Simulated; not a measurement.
**Molecular dynamics of Na7Ta8O24**

Input:

```yaml
accuracy: low
crystal:
  lattice:
    - [0.0, 8.010209, 5.644183]
    - [5.714984, 0.0, 5.644183]
    - [5.714984, 8.010209, 0.0]
  atoms:
    - { symbol: Na, position: [0.83099868, 0.18835621, 0.36320626] }
    - { symbol: Na, position: [0.63524846, 0.37742895, 0.09010737] }
    - { symbol: Na, position: [0.02184109, 0.41082657, 0.64945774] }
    - { symbol: Na, position: [0.39675265, 0.0956006, 0.84357904] }
    - { symbol: Ta, position: [-0.00860241, 0.00040549, -0.02525068] }
    - { symbol: Ta, position: [0.23819665, 0.76549463, 0.23246231] }
    - { symbol: Ta, position: [0.0071447, 0.51095097, -0.04305517] }
    - { symbol: Ta, position: [0.19862238, 0.26401663, 0.25625809] }
    - { symbol: O, position: [0.10228347, 0.86922419, 0.09664758] }
    - { symbol: O, position: [0.38530302, 0.63535329, 0.30692372] }
    - { symbol: O, position: [0.28993485, 0.10298143, 0.39245482] }
    - { symbol: O, position: [0.09274755, 0.44399916, 0.10020937] }
    - { symbol: O, position: [1.03579307, 0.23793477, -0.06992711] }
    - { symbol: O, position: [0.22406308, 0.50594924, 0.22460647] }
    - { symbol: O, position: [0.72614356, 1.02897075, 0.17893328] }
    - { symbol: O, position: [0.95870762, 0.23536538, 0.46995039] }
    - { symbol: O, position: [0.4966595, 0.25184786, 0.43180713] }
    - { symbol: O, position: [0.25492928, 0.00953028, 0.17719916] }
    - { symbol: O, position: [0.75844185, 0.47314808, 0.18605415] }
    - { symbol: O, position: [0.48138197, 0.2654371, -0.03982769] }
    - { symbol: Na, position: [0.36165812, 0.61129561, 0.89046527] }
    - { symbol: Na, position: [0.02248361, 0.94017228, 0.63838645] }
    - { symbol: Na, position: [0.88357941, 0.64072081, 0.32705659] }
    - { symbol: Ta, position: [0.46244802, 0.49905273, 0.47927395] }
    - { symbol: Ta, position: [0.71136427, 0.27635694, 0.74967744] }
    - { symbol: Ta, position: [0.47299907, -0.01485458, 0.48132449] }
    - { symbol: Ta, position: [0.7053122, 0.77232006, 0.73738579] }
    - { symbol: O, position: [0.54244537, 0.41460104, 0.6308386] }
    - { symbol: O, position: [0.85116919, 0.17489355, 0.84246438] }
    - { symbol: O, position: [0.84026873, 0.61586758, 0.82853701] }
    - { symbol: O, position: [0.63190428, 0.87250481, 0.55731988] }
    - { symbol: O, position: [0.52697976, 0.75772371, 0.41704054] }
    - { symbol: O, position: [0.69465651, 1.00876366, 0.72979807] }
    - { symbol: O, position: [0.21045191, 0.51482027, 0.67531184] }
    - { symbol: O, position: [0.45221941, 0.75820485, 0.94131505] }
    - { symbol: O, position: [0.00646444, 0.75804321, 0.90297434] }
    - { symbol: O, position: [0.71135699, 0.53333963, 0.7022779] }
    - { symbol: O, position: [0.24968141, -0.03270837, 0.71562987] }
    - { symbol: O, position: [-0.01797608, 0.76409524, 0.46643969] }
basis:
  ecutwfc: 420.0
kpoints:
  mp_grid: { grid: [1, 1, 1] }
hamiltonian:
  xc: pbe
scf:
  occupations: { method: fermi_dirac, width: 0.05 }
  lower_state_search: "off"
md:
  timestep: 1
  n_steps: 340
  ensemble: nvt_nose_hoover
  temperature: 1170.0
  initial_velocities: maxwell_boltzmann
  seed: 329874
  nose_hoover: { tau: 100.0, chain_length: 1 }
```

Run as:

```bash
$ dft run input.yaml --threads 2 --pin off --max-ram 5120MiB --backend cpu --events-out ev --progress --plain --runs-dir out
```

It goes on from the last frame of an earlier run, with new velocities.

Output, in part (step lines):

```
md step     0: t =     0.00 fs  T =  1170.0 K  F+E_penalty+E_count = -103517.97156499 eV  E_kin = 5.746900 eV  conserved = -103512.22466544 eV  (20 SCF iters)
md step     1: t =     1.00 fs  T =  1163.2 K  F+E_penalty+E_count = -103517.93806764 eV  E_kin = 5.713510 eV  conserved = -103512.22455868 eV  (15 SCF iters)
md step     2: t =     2.00 fs  T =  1151.2 K  F+E_penalty+E_count = -103517.87893737 eV  E_kin = 5.654621 eV  conserved = -103512.22432509 eV  (16 SCF iters)
md step     3: t =     3.00 fs  T =  1134.7 K  F+E_penalty+E_count = -103517.79741092 eV  E_kin = 5.573441 eV  conserved = -103512.22400546 eV  (16 SCF iters)
md step     4: t =     4.00 fs  T =  1114.6 K  F+E_penalty+E_count = -103517.69813004 eV  E_kin = 5.474580 eV  conserved = -103512.22364519 eV  (17 SCF iters)
md step     5: t =     5.00 fs  T =  1091.9 K  F+E_penalty+E_count = -103517.58643617 eV  E_kin = 5.363354 eV  conserved = -103512.22328706 eV  (7 SCF iters)
md step     6: t =     6.00 fs  T =  1067.8 K  F+E_penalty+E_count = -103517.46769924 eV  E_kin = 5.245121 eV  conserved = -103512.22296247 eV  (6 SCF iters)
md step     7: t =     7.00 fs  T =  1043.3 K  F+E_penalty+E_count = -103517.34680191 eV  E_kin = 5.124761 eV  conserved = -103512.22269044 eV  (6 SCF iters)
[... lines left out ...]
```

The steps, from the saved trajectory:

| time (fs) | T (K) | potential energy less start (eV) | conserved less start (meV/atom) |
| --- | --- | --- | --- |
| 0.0 | 1170 | 0.000 | 0.00 |
| 11.0 | 955 | 1.059 | 0.07 |
| 22.0 | 932 | 1.196 | 0.05 |
| 33.0 | 1013 | 0.840 | 0.06 |
| 44.0 | 1160 | 0.185 | 0.01 |
| 55.0 | 1059 | 0.752 | 0.02 |
| 66.0 | 933 | 1.447 | 0.08 |
| 77.0 | 1021 | 1.113 | 0.06 |
| 88.0 | 1036 | 1.156 | 0.05 |
| 99.0 | 1079 | 1.082 | 0.07 |
| 110.0 | 1182 | 0.728 | 0.04 |
| 121.0 | 1044 | 1.566 | 0.09 |
| 132.0 | 1094 | 1.472 | 0.06 |
| 143.0 | 1073 | 1.753 | 0.12 |
| 154.0 | 1246 | 1.093 | 0.03 |
| 165.0 | 1102 | 1.992 | 0.12 |
| 176.0 | 1231 | 1.546 | 0.07 |
| 187.0 | 1317 | 1.327 | 0.06 |
| 198.0 | 1264 | 1.774 | 0.11 |
| 209.0 | 1259 | 1.974 | 0.08 |
| 220.0 | 1277 | 2.039 | 0.10 |
| 231.0 | 1486 | 1.174 | 0.10 |
| 242.0 | 1464 | 1.404 | 0.09 |
| 253.0 | 1181 | 2.870 | 0.13 |
| 264.0 | 1108 | 3.291 | 0.13 |
| 275.0 | 1141 | 3.193 | 0.11 |
| 286.0 | 1114 | 3.398 | 0.11 |
| 297.0 | 1127 | 3.408 | 0.11 |
| 308.0 | 1231 | 2.979 | 0.11 |
| 319.0 | 1365 | 2.404 | 0.07 |
| 330.0 | 1328 | 2.650 | 0.14 |

All steps were run. The conserved energy stayed within 0.14 meV per atom of its start (net change 0.044 meV per atom), so the integration is sound. A run of 0.34 ps of so small a system gives no equilibrium averages. Limits of this set-up: coarse k mesh, odd electron count without spin, low accuracy level.

Mean squared displacements from the first frame to the last, about the centre of mass: Na 0.30 Å², Ta 0.09 Å², O 0.28 Å².

Last frame:

```xyz
39
Lattice="0.0000 8.0102 5.6442 5.7150 0.0000 5.6442 5.7150 8.0102 0.0000" Properties=species:S:1:pos:R:3
Na 3.166 9.311 5.297
Na 2.685 5.753 5.832
Na 5.638 5.746 2.728
Na 5.526 9.801 2.769
Ta 0.009 -0.180 -0.170
Ta 5.409 3.714 5.816
Ta 2.902 -0.258 2.672
Ta 2.665 3.688 2.732
O 5.546 1.630 5.942
O 5.774 5.545 5.510
O 2.734 5.686 3.043
O 2.992 1.699 2.710
O 1.126 7.850 7.522
O 4.052 3.797 4.389
O 7.359 7.501 10.414
O 4.107 12.043 6.967
O 4.470 7.478 4.053
O 1.325 3.891 1.323
O 4.055 7.452 6.811
O 1.246 3.633 4.156
Na 8.606 9.767 5.199
Na 8.456 5.322 5.594
Na 5.280 9.335 7.786
Ta 5.913 7.495 5.237
Ta 5.817 11.762 5.706
Ta 2.665 7.512 2.460
Ta 8.409 11.488 8.608
O 5.517 9.456 5.363
O 6.062 13.610 5.968
O 8.260 13.449 8.264
O 8.893 9.296 8.520
O 6.708 7.692 7.208
O 9.678 11.409 9.898
O 7.719 7.162 4.501
O 9.707 11.322 6.989
O 10.149 7.739 4.080
O 7.052 11.170 6.879
O 3.927 7.410 0.970
O 6.736 3.153 4.013
```

The run took 23 min on 2 threads of Arm Neoverse V1, with other jobs on the host, peak memory 0.72 GiB.
